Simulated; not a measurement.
Runs of the program on ZrB. The structure is cubic, space group Fm-3m (No. 225). The conventional cell has a = 4.650 Å, b = 4.650 Å, c = 4.650 Å, α = 90.00°, β = 90.00°, γ = 90.00°. Zr (site symmetry m-3m) has 6 B at 2.33 Å as nearest neighbours. Around B (site symmetry m-3m) lie 6 Zr at 2.33 Å.

| task | level | cell | smearing | gap on the mesh (eV) | pressure (GPa) | relaxed volume (Å³/atom) |
| --- | --- | --- | --- | --- | --- | --- |
| single point | PBE | as given | gaussian 0.021 eV | none | 34.5 | - |
| single point | PBE | as given | gaussian 0.025 eV | none | 34.5 | - |
| single point | PBE | as given | gaussian 0.013 eV | none | 34.5 | - |
| relaxation of cell and atoms | PBEsol+D3(BJ) | relaxed | fermi-dirac 0.05 eV | none | 0.0 | (a) |
| single point | PBE | as given | gaussian 0.015 eV | none | 34.5 | - |
| single point | PBE | as given | gaussian 0.028 eV | none | 34.5 | - |
| single point | PBE | as given | gaussian 0.019 eV | none | 34.5 | - |
| relaxation of cell and atoms | PBE+D4 | relaxed | fermi-dirac 0.05 eV | none | 0.0 | 14.44 |
| relaxation of cell and atoms | PBEsol+D4 | relaxed | fermi-dirac 0.05 eV | none | 0.0 | 14.20 |
| relaxation of cell and atoms | RPBE+D3(BJ) | relaxed | fermi-dirac 0.05 eV | none | 0.0 | 12.52 |
| relaxation of cell and atoms | PBE+D3(BJ) | relaxed | fermi-dirac 0.05 eV | none | 0.0 | (b) |
| single point | PBE | as given | gaussian 0.026 eV | none | 34.5 | - |

Alike in all rows: potentials or basis built-in PAW; no spin polarisation; k mesh 10 × 10 × 10; cutoff (eV) 420.

Question: Fill in the values left out.

Answer: (a) 13.99; (b) 14.35.

Caveats: the pressure on the cell as given is tens of GPa (some runs); the plane-wave basis is chosen anew once the cell has moved, so the energies of steps on either side of that aren't comparable (some runs); pairwise dispersion overbinds metals, which lowers pressure and volume (some runs); the PAW data sets come from PBE, with cores solved anew for the run's functional, which leaves a small shift of forces and pressure (some runs); the volume moved by +11 % from the deposited cell, more than functionals usually miss (some runs); the volume moved by +15 % from the deposited cell, more than functionals usually miss (some runs); the volume moved by +13 % from the deposited cell, more than functionals usually miss (some runs).

A k mesh can miss the band edges, and the runs leave out spin-orbit coupling on Zr.

A gap of «none» marks a metal or a gap under the smearing width.

Wall-clock times with 2 atoms in the input: PBE single point (7 runs), 0.49 to 0.63 s each; RPBE+D3(BJ) cell relaxation, 1.9 s; PBE+D3(BJ) cell relaxation, 3.5 s; PBEsol+D3(BJ) cell relaxation, 3.7 s; PBE+D4 cell relaxation, 4.1 s; PBEsol+D4 cell relaxation, 4.3 s. They ran on 2 threads of Intel Xeon Platinum 8488C (Sapphire Rapids). Launch command: `dft run input.yaml --threads 2 --pin off --max-ram 5632MiB --backend cpu --events-out ev --progress --plain --runs-dir out`. This isn't a like-for-like benchmark. The hosts were shared, and the program was a development build.
